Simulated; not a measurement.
# Sr2Al: a trial structure relaxed

The task: take a trial cell of Sr2Al to zero force and stress.

Computed with an electronic-structure code (DFT PBE, scalar-relativistic, plane waves, PAW, unless a step's input says otherwise).

### 1 The starting structure

The structure is trigonal, space group R-3m (No. 166). Conventional cell: a = 3.821 Å, b = 3.821 Å, c = 19.480 Å, α = 90.00°, β = 90.00°, γ = 120.00°. Around Sr (site symmetry 3m) lie 3 Al at 2.63 Å. Al (site symmetry -3m) has 6 Sr at 2.63 Å as nearest neighbours.

Structure file:

```cif
data_structure
_symmetry_space_group_name_H-M 'P 1'
_symmetry_Int_Tables_number 1
_cell_length_a 6.8579
_cell_length_b 6.8579
_cell_length_c 6.8579
_cell_angle_alpha 32.353
_cell_angle_beta 32.353
_cell_angle_gamma 32.353
_cell_volume 82.11
loop_
_atom_site_label
_atom_site_type_symbol
_atom_site_fract_x
_atom_site_fract_y
_atom_site_fract_z
_atom_site_occupancy
Sr1 Sr 0.73975 0.73975 0.73975 1
Sr2 Sr 0.26025 0.26025 0.26025 1
Al1 Al 0.00000 0.00000 0.00000 1
```

A structure generator made this guess: species swapped into a database cell of Ho2C (R-3m, No. 166), with Sr on the Ho sites and Al on the C sites. Its size is a rough estimate.

### 2 Probe: one point on a coarse mesh

input.yaml

```yaml
crystal:
  lattice:
    - [1.91059578, 1.10308299, 6.49335178]
    - [-1.91059578, 1.10308299, 6.49335178]
    - [0.0, -2.20616598, 6.49335178]
  atoms:
    - { symbol: Sr, position: [0.73974711, 0.73974711, 0.73974711] }
    - { symbol: Sr, position: [0.26025289, 0.26025289, 0.26025289] }
    - { symbol: Al, position: [0.0, 0.0, 0.0] }
basis:
  ecutwfc: 420
kpoints:
  mp_grid: { grid: [6, 6, 6] }
hamiltonian:
  xc: pbe
scf:
  occupations: { method: gaussian, width: 0.1 }
  lower_state_search: "off"
output:
  forces: true
  stress: true
  eigenvalues: true
```

On the command line:

```console
$ dft run input.yaml --threads 1 --pin off --max-ram 2560MiB --backend cpu --events-out ev --progress --plain --runs-dir out
```

The log of the run, shortened:

```text
[...]
SCF converged after 7 iterations
Free energy (F): -7620.879368 eV
[...]
E sigma→0 (E₀):  -7620.867370 eV
Entropy (-TS):   -0.023997 eV (-7.999 meV/atom)
Fermi energy:    8.785000 eV
[...]
--- Forces (eV/Å), atoms counted from 1 ---
  atom   1  Sr     0.00000000    -0.00000000     5.12942350
  atom   2  Sr     0.00000000     0.00000000    -5.12942350
  atom   3  Al    -0.00000000     0.00000000    -0.00000000
[...]
--- Stress (GPa, compression-positive) ---
       30.677232      -0.000000       0.000000
       -0.000000      30.677232      -0.000000
        0.000000      -0.000000      30.602436
  P = ⅓ Tr σ = 30.6523 GPa (306.523 kbar)
--- Band table (eV; the first three rows and the last of 32) ---
  k-point 0: bands = ["-26.2325", "-26.1410", "-8.8986", "-8.2439", "-8.2439", "-8.1387", "-8.1387", "-8.1034", "2.7586", "6.1774", "8.3316", "9.2706", "9.2706", "10.9392", "10.9392", "10.9998"]
[...]
```

Wall time 2.5 s (1 thread of Arm Neoverse V1, shared host); peak memory 0.32 GiB.

From the probe: pressure 30.7 GPa, largest force 5.13 eV/Å, gap on this mesh none (metal). A cheap, loose relaxation comes first.

### 3 Coarse relaxation

input.yaml: that of step 2 with these lines changed.

```diff
@@ -22 +22,6 @@
   eigenvalues: true
+relax:
+  adjacent_minimum: "off"
+  f_tol: 0.04
+  max_steps: 70
+  cell: { stress_tol: 0.4 }
```

On the command line:

```console
$ dft run input.yaml --threads 1 --pin off --max-ram 2560MiB --backend cpu --events-out ev --progress --plain --runs-dir out
```

The log of the run:

```text
Warning: RAYON_NUM_THREADS=1 ignored (pool sized by the plan → 1); use --threads N
basis.fft_grid_basis auto: the FFT boxes are laid along the combinations [[1, 0, -1], [0, 1, -1], [0, 0, 1]] of the cell's own vectors, 3.821, 3.821 and 6.858 Å long. The dense box has 27×27×48 points. Along the cell's own vectors, as sized, it would have 48×48×48, 3.16 times as many. Of the 12 symmetry operations that the crystal satisfies within crystal.symmetry.tolerance (time reversal apart; of a slab, those that keep its plane) the dense box along the cell's own vectors carries 12, and the one as laid loses 8 of those. basis.fft_grid_basis: typed keeps the cell's own vectors: state it where this run's energies or levels are differenced outside the engine with another run's, or held beside a run that keeps those vectors.
Engine: dft, aarch64-unknown-linux-gnu
Pseudopotentials: kind: paw
Pseudopotential: Sr, paw, valence charge 10, recommended cutoff 420 eV (normal), Sr.paw
Pseudopotential: Al, paw, valence charge 3, recommended cutoff 420 eV (normal), Al.paw
Functional definition: PBE
  parameter kappa = 0.804
  parameter beta = 0.06672455060314922
  exchange = pbe_x(kappa = kappa, mu = beta*pi^2/3)
  correlation = pbe_c(beta = beta)
Crystal: 3 atoms, lattice volume = 82.110 Å³
Basis set: ecut = 420 eV, 1617 PW (Γ), FFT grids on a1−a3, a2−a3, a3, exchange–correlation on 54×54×96 points (8 copies of the dense FFT grid, shifted against one another)
Bands: 16, of which v1, the nominal top of the filled ones, is band 12 counted from 1 (11 counted from 0)
Symmetry: 12 space group operations
Space group: R-3m (ITA 166), of the structure as read, at distance tolerance 4.3e-5 Å
k-points: 32 of 216
Non-local potential: Sr, projectors of the file, l = 0: 3, l = 1: 2, l = 2: 2
Non-local potential: Al, projectors of the file, l = 0: 2, l = 1: 2, l = 2: 1
PAW form: soft (Blöchl's): semilocal exchange-correlation on the pseudo side does not see the compensation charge
PAW one-centre angular grid: Sr, 110 points (default); XC on 64 Gauss nodes
PAW one-centre angular grid: Al, 110 points (default); XC on 64 Gauss nodes
Initial density: superposition of atomic densities (neutral atoms: chi_scale 0, normalization atom), corrected by the library's trained network
Initial wavefunctions: pseudopotential atomic-orbital guess
Functional: x = pbe(κ = 0.804, μ = 0.2195149727645171), c = pbe(β = 0.06672455060314922)
SCF iter   1: F=—  HF=-7620.889310 eV  |F-HF|=—  |Δ(HF+E_count)|=         —  Δρ=5.54e-3  dr2=5.74e-2  ethr=1.77e-3  ⟨swp⟩=8.6  Hψ=3818  notcnv=0
preconditioner: auto → Kerker (q_TF=auto, 2.207 Å⁻¹)  [metal: Δε(μ)=0.042 eV  Ē_g=13.147 eV  σ=0.100 eV  W_gap=0.23  n_scr=16 (ndim 8)  ℏωp=17.9 eV  f_vac=0.000  D(μ)=4.41/eV (n_scr^D=36)]
SCF iter   2: F=—  HF=-7620.883266 eV  |F-HF|=—  |Δ(HF+E_count)|=   6.04e-3  Δρ=3.33e-3  dr2=2.59e-2  ethr=2.50e-4  ⟨swp⟩=1.0  Hψ=768  notcnv=0
SCF iter   3: F=—  HF=-7620.879355 eV  |F-HF|=—  |Δ(HF+E_count)|=   3.91e-3  Δρ=5.14e-4  dr2=3.60e-4  ethr=1.13e-4  ⟨swp⟩=2.3  Hψ=638  notcnv=0  defer=1
SCF iter   4: F=—  HF=-7620.879341 eV  |F-HF|=—  |Δ(HF+E_count)|=   1.41e-5  Δρ=2.46e-4  dr2=7.12e-5  ethr=1.57e-6  ⟨swp⟩=2.5  Hψ=817  notcnv=0  defer=1
SCF iter   5: F=—  HF=-7620.879368 eV  |F-HF|=—  |Δ(HF+E_count)|=   2.71e-5  Δρ=6.86e-5  dr2=9.69e-6  ethr=3.09e-7  ⟨swp⟩=2.7  Hψ=761  notcnv=0  defer=1
SCF iter   6: F=—  HF=-7620.879368 eV  |F-HF|=—  |Δ(HF+E_count)|=   5.53e-7  Δρ=2.46e-5  dr2=1.26e-6  ethr=4.21e-8  ⟨swp⟩=2.1  Hψ=773  notcnv=0  defer=1
SCF iter   7: F=-7620.879368 eV  HF=-7620.879368 eV  |F-HF|=2.50e-9  |Δ(HF+E_count)|=   2.04e-7  Δρ=5.96e-6  dr2=4.54e-8  ethr=4.35e-10  ⟨swp⟩=5.5  Hψ=2766  notcnv=0
SCF 1 converged in 7 iterations: F = -7620.879368 eV  dr2 = 4.54e-8
relax step   1: F+E_penalty+E_count = -7620.87936840 eV  Δ(F+E_penalty+E_count) = +0.000e0 eV  max|allowed force component| = 5.129e0 eV/Å  Δτ_max = 0.0000 Å  P = +30.652 GPa  Ω = 82.110 Å³  (7 SCF iters, dr2 threshold 1.00e-7 eV, accepted)
Crystal: 3 atoms, lattice volume = 89.951 Å³
Basis set: ecut = 420 eV, 1763 PW (Γ), FFT grids on a1−a3, a2−a3, a3, exchange–correlation on 54×54×96 points (8 copies of the dense FFT grid, shifted against one another)
Initial density: handed on by an earlier stage of this run
Initial wavefunctions: those handed on with the density
SCF iter   1: F=—  HF=-7624.101778 eV  |F-HF|=—  |Δ(HF+E_count)|=         —  Δρ=2.27e-2  dr2=4.01e0  ethr=3.10e-3  ⟨swp⟩=8.3  Hψ=3676  notcnv=0
preconditioner: auto → Kerker (q_TF=auto, 2.174 Å⁻¹)  [metal: Δε(μ)=0.009 eV  Ē_g=3.396 eV  σ=0.100 eV  W_gap=0.05  n_scr=16 (ndim 8)  ℏωp=10.4 eV  f_vac=0.000  D(μ)=6.59/eV (n_scr^D=66)]
SCF iter   2: F=—  HF=-7623.700736 eV  |F-HF|=—  |Δ(HF+E_count)|=   4.01e-1  Δρ=1.09e-2  dr2=9.02e-1  ethr=3.10e-3  ⟨swp⟩=2.7  Hψ=902  notcnv=0  defer=11
SCF iter   3: F=—  HF=-7623.582833 eV  |F-HF|=—  |Δ(HF+E_count)|=   1.18e-1  Δρ=1.18e-3  dr2=2.59e-3  ethr=3.10e-3  ⟨swp⟩=2.7  Hψ=690  notcnv=0  defer=11
SCF iter   4: F=—  HF=-7623.582838 eV  |F-HF|=—  |Δ(HF+E_count)|=   5.59e-6  Δρ=4.73e-4  dr2=1.68e-4  ethr=1.12e-5  ⟨swp⟩=2.7  Hψ=1100  notcnv=0  defer=6
SCF iter   5: F=—  HF=-7623.582892 eV  |F-HF|=—  |Δ(HF+E_count)|=   5.36e-5  Δρ=1.05e-4  dr2=1.32e-5  ethr=7.31e-7  ⟨swp⟩=2.6  Hψ=755  notcnv=0  defer=6
SCF iter   6: F=—  HF=-7623.582894 eV  |F-HF|=—  |Δ(HF+E_count)|=   2.14e-6  Δρ=3.28e-5  dr2=2.03e-6  ethr=5.74e-8  ⟨swp⟩=2.2  Hψ=813  notcnv=0  defer=6
SCF iter   7: F=-7623.582894 eV  HF=-7623.582894 eV  |F-HF|=1.04e-8  |Δ(HF+E_count)|=   2.38e-7  Δρ=1.22e-5  dr2=2.72e-7  ethr=1.30e-9  ⟨swp⟩=7.2  Hψ=2891  notcnv=0
SCF 2 converged in 7 iterations: F = -7623.582894 eV  dr2 = 2.72e-7
relax step   2: F+E_penalty+E_count = -7623.58289431 eV  Δ(F+E_penalty+E_count) = -2.704e0 eV  max|allowed force component| = 2.723e0 eV/Å  Δτ_max = 0.1950 Å  P = +17.346 GPa  Ω = 89.951 Å³  energy of the carried Pulay correction = -6.754e-4 eV  (7 SCF iters, dr2 threshold 3.00e-7 eV, accepted)
Crystal: 3 atoms, lattice volume = 98.331 Å³
Basis set: ecut = 420 eV, 1955 PW (Γ), FFT grids on a1−a3, a2−a3, a3, exchange–correlation on 54×54×96 points (8 copies of the dense FFT grid, shifted against one another)
SCF iter   1: F=—  HF=-7625.139908 eV  |F-HF|=—  |Δ(HF+E_count)|=         —  Δρ=1.59e-2  dr2=2.36e0  ethr=3.10e-3  ⟨swp⟩=8.3  Hψ=3523  notcnv=0
preconditioner: auto → Kerker (q_TF=auto, 2.142 Å⁻¹)  [metal: Δε(μ)=0.021 eV  Ē_g=3.380 eV  σ=0.100 eV  W_gap=0.12  n_scr=16 (ndim 8)  ℏωp=9.9 eV  f_vac=0.000  D(μ)=4.46/eV (n_scr^D=36)]
SCF iter   2: F=—  HF=-7624.907048 eV  |F-HF|=—  |Δ(HF+E_count)|=   2.33e-1  Δρ=8.16e-3  dr2=6.49e-1  ethr=3.10e-3  ⟨swp⟩=1.8  Hψ=805  notcnv=0
SCF iter   3: F=—  HF=-7624.824903 eV  |F-HF|=—  |Δ(HF+E_count)|=   8.21e-2  Δρ=9.40e-4  dr2=2.13e-3  ethr=2.82e-3  ⟨swp⟩=2.5  Hψ=650  notcnv=0  defer=5
SCF iter   4: F=—  HF=-7624.824812 eV  |F-HF|=—  |Δ(HF+E_count)|=   9.07e-5  Δρ=3.98e-4  dr2=5.85e-4  ethr=9.24e-6  ⟨swp⟩=2.7  Hψ=1148  notcnv=0  defer=9
SCF iter   5: F=—  HF=-7624.824748 eV  |F-HF|=—  |Δ(HF+E_count)|=   6.45e-5  Δρ=9.60e-5  dr2=2.58e-5  ethr=2.54e-6  ⟨swp⟩=1.0  Hψ=503  notcnv=0  defer=9
SCF iter   6: F=—  HF=-7624.824696 eV  |F-HF|=—  |Δ(HF+E_count)|=   5.16e-5  Δρ=2.93e-5  dr2=1.35e-6  ethr=1.12e-7  ⟨swp⟩=2.4  Hψ=753  notcnv=0  defer=9
SCF iter   7: F=-7624.824696 eV  HF=-7624.824696 eV  |F-HF|=1.93e-8  |Δ(HF+E_count)|=   2.05e-8  Δρ=6.90e-6  dr2=1.17e-7  ethr=1.30e-9  ⟨swp⟩=8.5  Hψ=2859  notcnv=0
SCF 3 converged in 7 iterations: F = -7624.824696 eV  dr2 = 1.17e-7
relax step   3: F+E_penalty+E_count = -7624.82469620 eV  Δ(F+E_penalty+E_count) = -1.242e0 eV  max|allowed force component| = 1.100e0 eV/Å  Δτ_max = 0.1327 Å  P = +9.144 GPa  Ω = 98.331 Å³  energy of the carried Pulay correction = -1.333e-3 eV  (7 SCF iters, dr2 threshold 3.00e-7 eV, accepted)
[... from here on, the SCF cycles and remarks between the steps are left out ...]
relax step   4: F+E_penalty+E_count = -7625.31335758 eV  Δ(F+E_penalty+E_count) = -4.887e-1 eV  max|allowed force component| = 4.582e-1 eV/Å  Δτ_max = 0.0442 Å  P = +4.807 GPa  Ω = 107.260 Å³  energy of the carried Pulay correction = -1.970e-3 eV  (7 SCF iters, dr2 threshold 3.00e-7 eV, accepted)
relax step   5: F+E_penalty+E_count = -7625.53646714 eV  Δ(F+E_penalty+E_count) = -2.231e-1 eV  max|allowed force component| = 1.723e-1 eV/Å  Δτ_max = 0.0131 Å  P = +2.067 GPa  Ω = 116.272 Å³  energy of the carried Pulay correction = -2.556e-3 eV  (6 SCF iters, dr2 threshold 3.00e-7 eV, accepted)
relax step   6: F+E_penalty+E_count = -7625.61415553 eV  Δ(F+E_penalty+E_count) = -7.769e-2 eV  max|allowed force component| = 4.475e-2 eV/Å  Δτ_max = 0.0058 Å  P = +0.461 GPa  Ω = 123.299 Å³  energy of the carried Pulay correction = -2.979e-3 eV  (6 SCF iters, dr2 threshold 3.00e-7 eV, accepted)
relax step   7: F+E_penalty+E_count = -7625.63134141 eV  Δ(F+E_penalty+E_count) = -1.719e-2 eV  max|allowed force component| = 6.653e-2 eV/Å  Δτ_max = 0.0048 Å  P = +0.269 GPa  Ω = 123.031 Å³  energy of the carried Pulay correction = -2.963e-3 eV  (6 SCF iters, dr2 threshold 3.00e-7 eV, accepted)
relax step   8: F+E_penalty+E_count = -7625.63796153 eV  Δ(F+E_penalty+E_count) = -6.620e-3 eV  max|allowed force component| = 4.476e-2 eV/Å  Δτ_max = 0.0486 Å  P = -0.052 GPa  Ω = 121.934 Å³  energy of the carried Pulay correction = -2.899e-3 eV  (7 SCF iters, dr2 threshold 3.00e-7 eV, accepted)
relax step   9: F+E_penalty+E_count = -7625.63862089 eV  Δ(F+E_penalty+E_count) = -6.594e-4 eV  max|allowed force component| = 9.242e-3 eV/Å  Δτ_max = 0.0140 Å  P = +0.063 GPa  Ω = 121.673 Å³  energy of the carried Pulay correction = -2.883e-3 eV  (6 SCF iters, dr2 threshold 1.25e-7 eV, accepted)
relax step  10: F+E_penalty+E_count = -7625.67236056 eV  Δ(F+E_penalty+E_count) = -3.374e-2 eV  max|allowed force component| = 5.063e-3 eV/Å  Δτ_max = 0.0000 Å  P = +0.301 GPa  Ω = 121.673 Å³  stress off target by 6.24e-1 GPa  SCF on the basis re-selected at this cell (its energy is not comparable with the rows above)  (6 SCF iters)
relax step  11: F+E_penalty+E_count = -7625.67486877 eV  Δ(F+E_penalty+E_count) = -2.508e-3 eV  max|allowed force component| = 1.472e-2 eV/Å  Δτ_max = 0.0104 Å  P = +0.080 GPa  Ω = 121.767 Å³  energy of the carried Pulay correction = -2.683e-5 eV  (6 SCF iters, dr2 threshold 3.00e-7 eV, accepted)
iter 1 solved again at ethr=2.41e-7 eV; its pass at ethr=3.10e-3 eV (dr2=5.55e-5 eV) is discarded
SCF iter   1: F=—  HF=-7625.674925 eV  |F-HF|=—  |Δ(HF+E_count)|=         —  Δρ=1.22e-5  dr2=3.19e-8  ethr=2.41e-7  ⟨swp⟩=4.5  Hψ=5610  notcnv=0
eigensolver tolerance schedule: the retry pair's looser diagonalisation over-reported the residual by 1737.04 of it (diagonalisation noise at 0.16 of the residual, at the tolerance the schedule requests for it); recorded, not acted on — ethr = c·dr2/N_el stays at c = 1.0e-1
preconditioner: auto → Kerker (q_TF=auto, 2.067 Å⁻¹)  [metal: Δε(μ)=0.050 eV  Ē_g=3.378 eV  σ=0.100 eV  W_gap=0.27  n_scr=22 (ndim 8)  ℏωp=8.9 eV  f_vac=0.000  D(μ)=3.04/eV (n_scr^D=22)]
SCF iter   2: F=—  HF=-7625.674935 eV  |F-HF|=—  |Δ(HF+E_count)|=   1.08e-5  Δρ=6.62e-6  dr2=1.45e-8  ethr=1.39e-10  ⟨swp⟩=3.1  Hψ=1091  notcnv=0
SCF iter   3: F=-7625.674936 eV  HF=-7625.674936 eV  |F-HF|=1.17e-10  |Δ(HF+E_count)|=   1.00e-7  Δρ=7.74e-7  dr2=1.34e-9  ethr=8.35e-12  ⟨swp⟩=5.0  Hψ=2607  notcnv=0
SCF 12 converged in 3 iterations: F = -7625.674936 eV  dr2 = 1.34e-9
relax step  12: F+E_penalty+E_count = -7625.67493550 eV  Δ(F+E_penalty+E_count) = -6.673e-5 eV  max|allowed force component| = 1.479e-2 eV/Å  Δτ_max = 0.0000 Å  P = +0.080 GPa  Ω = 121.767 Å³  stress off target by 1.60e-1 GPa  SCF on the basis re-selected at this cell (its energy is not comparable with the rows above)  (3 SCF iters)
basis re-selected at this cell: Δ(F+E_penalty+E_count) = -6.673e-5 eV, ΔP = +0.000 GPa vs the last step (what re-selecting the basis moved, of the pressure what is left beyond the Pulay correction that the steps carried, after the strain that the cell walked since its last selection, with what the two solves' SCF thresholds leave and, on support functions, any second-order correction that the steps lacked; it is no measure of the basis error at this ecutwfc). This SCF's stress stands 1.60e-1 GPa from its target on what of the cell is left free (relax.cell.stress_tol is 4.00e-1 GPa) and its largest allowed force component is 1.48e-2 eV/Å (relax.f_tol is 4.00e-2 eV/Å): within both
SCF converged after 3 iterations
Free energy (F): -7625.674936 eV
Harris-Foulkes:  -7625.674936 eV  (|F-HF|=1.17e-10)
Internal energy: -7625.659756 eV  (E = F + TS)
E sigma→0 (E₀):  -7625.667346 eV
Entropy (-TS):   -0.015180 eV (-5.060 meV/atom)
Fermi energy:    5.342461 eV
--- Per-component energies (eV) ---
  E_band       = -250.563741
  E_kinetic    = 505.124752
  E_local      = -1531.084459  (includes V_loc(G=0)·N_el)
  E_nonlocal   = 416.115798
  E_hartree    = 395.468006
  E_xc         = -381.683561
  E_vxc        = -346.774023  (∫ρ·V_xc dr)
  E_paw        = -5856.581163  (= ΣΔE_a)
  E_vpaw       = -84.881587  (= ΣTr[D̂ρ^β])
  E_aug_tail   = -0.000004  (compensation charges beyond the density's cutoff)
  E_ewald      = -1173.019126
  E_smearing   = -0.015180  (= −TS)
  E_closure    = 0.000000  (closes the sum)
  Σ components = -7625.674936   (vs F -7625.674936, Δ=0.00e0)
--- Forces (eV/Å), atoms counted from 1 ---
  atom   1  Sr     0.00000000     0.00000000    -0.01479374
  atom   2  Sr    -0.00000000    -0.00000000     0.01479374
  atom   3  Al     0.00000000     0.00000000    -0.00000000
  max |Σ_I F_I| component: 1.05e-30 eV/Å
--- Stress (GPa, compression-positive) ---
        0.159805      -0.000000       0.000000
       -0.000000       0.159805      -0.000000
        0.000000      -0.000000      -0.078931
  P = ⅓ Tr σ = 0.0802 GPa (0.802 kbar)
--- Band table (eV; the first three rows and the last of 32) ---
  k-point 0: bands = ["-30.6177", "-30.6116", "-12.6951", "-12.5857", "-12.5152", "-12.5152", "-12.5056", "-12.5056", "-0.4309", "3.0276", "3.2580", "6.7969", "7.2506", "7.6621", "7.6621", "8.2849"]
  k-point 1: bands = ["-30.6124", "-30.6071", "-12.6777", "-12.5953", "-12.5746", "-12.5683", "-12.5317", "-12.5203", "-0.1148", "3.3233", "3.6796", "6.4680", "6.9349", "7.2738", "7.5813", "7.6809"]
  k-point 2: bands = ["-30.6015", "-30.5981", "-12.7187", "-12.7095", "-12.6336", "-12.5752", "-12.5641", "-12.5499", "0.7177", "4.1462", "4.3734", "4.7996", "6.4240", "6.9286", "7.0498", "7.3750"]
  k-point 31: bands = ["-30.6174", "-30.6118", "-12.6803", "-12.6010", "-12.5148", "-12.5148", "-12.5060", "-12.5060", "-0.3374", "2.1237", "4.8251", "5.4635", "7.8370", "7.8370", "7.9256", "8.1445"]
--- Relaxed structure (10 steps of the walk, 10 accepted, 2 SCFs on fresh bases) ---
  F+E_penalty+E_count = -7625.67493550 eV   max|allowed force component| = 1.479e-2 eV/Å   (the final SCF, on the basis selected at the relaxed cell)
  cell:  # Å, volume = 121.7666 Å³
    - [2.023357358651988, 1.168185915684536, 8.586032315386676]
    - [-2.023357358651988, 1.168185915684536, 8.586032315386676]
    - [-1.0431628745957637e-32, -2.336371831369073, 8.586032315386676]
  atoms:
    - { symbol: Sr, position: [0.7623574221054082, 0.7623574221054082, 0.7623574221054084] }
    - { symbol: Sr, position: [0.23764257789459187, 0.23764257789459187, 0.23764257789459184] }
    - { symbol: Al, position: [4.452563007905723e-19, 4.45256300790572e-19, 4.452563007905727e-19] }
```

It took 35 s on 1 thread of Arm Neoverse V1, shared host; peak memory 0.38 GiB.

The steps of the relaxation:

| step | E - E(step 1) (eV/cell) | largest force component (eV/Å) | pressure (GPa) | volume (Å³) |
| --- | --- | --- | --- | --- |
| 1 | 0.0000 | 5.1294 | 30.65 | 82.11 |
| 2 | -2.7035 | 2.7225 | 17.35 | 89.95 |
| 3 | -3.9453 | 1.0996 | 9.14 | 98.33 |
| 4 | -4.4340 | 0.4582 | 4.81 | 107.26 |
| 5 | -4.6571 | 0.1723 | 2.07 | 116.27 |
| 6 | -4.7348 | 0.0448 | 0.46 | 123.30 |
| 7 | -4.7520 | 0.0665 | 0.27 | 123.03 |
| 8 | -4.7586 | 0.0448 | -0.05 | 121.93 |
| 9 | -4.7593 | 0.0092 | 0.06 | 121.67 |
| 10 | -4.7930 | 0.0051 | 0.30 | 121.67 |
| 11 | -4.7955 | 0.0147 | 0.08 | 121.77 |
| 12 | -4.7956 | 0.0148 | 0.08 | 121.77 |

Step 1 is the start. Steps 10, 12 each repeat the geometry before them on a plane-wave basis chosen anew, so the energy can jump there without any move.

Lengths and angles in the start's conventional setting:

|  | before | after | change |
| --- | --- | --- | --- |
| a (Å) | 3.821 | 4.047 | +5.9 % |
| b (Å) | 3.821 | 4.047 | +5.9 % |
| c (Å) | 19.480 | 25.758 | +32.2 % |
| volume (Å³/atom) | 27.37 | 40.59 | +48.3 % |
| shortest distance (Å) | 2.626 | 3.396 | +29.3 % |
| space group (0.01 Å) | R-3m | R-3m | same |

Forces and stress were held to the start's 12 operations: a distortion of lower symmetry was not tested.

(Part 1 of 2 ends here.)
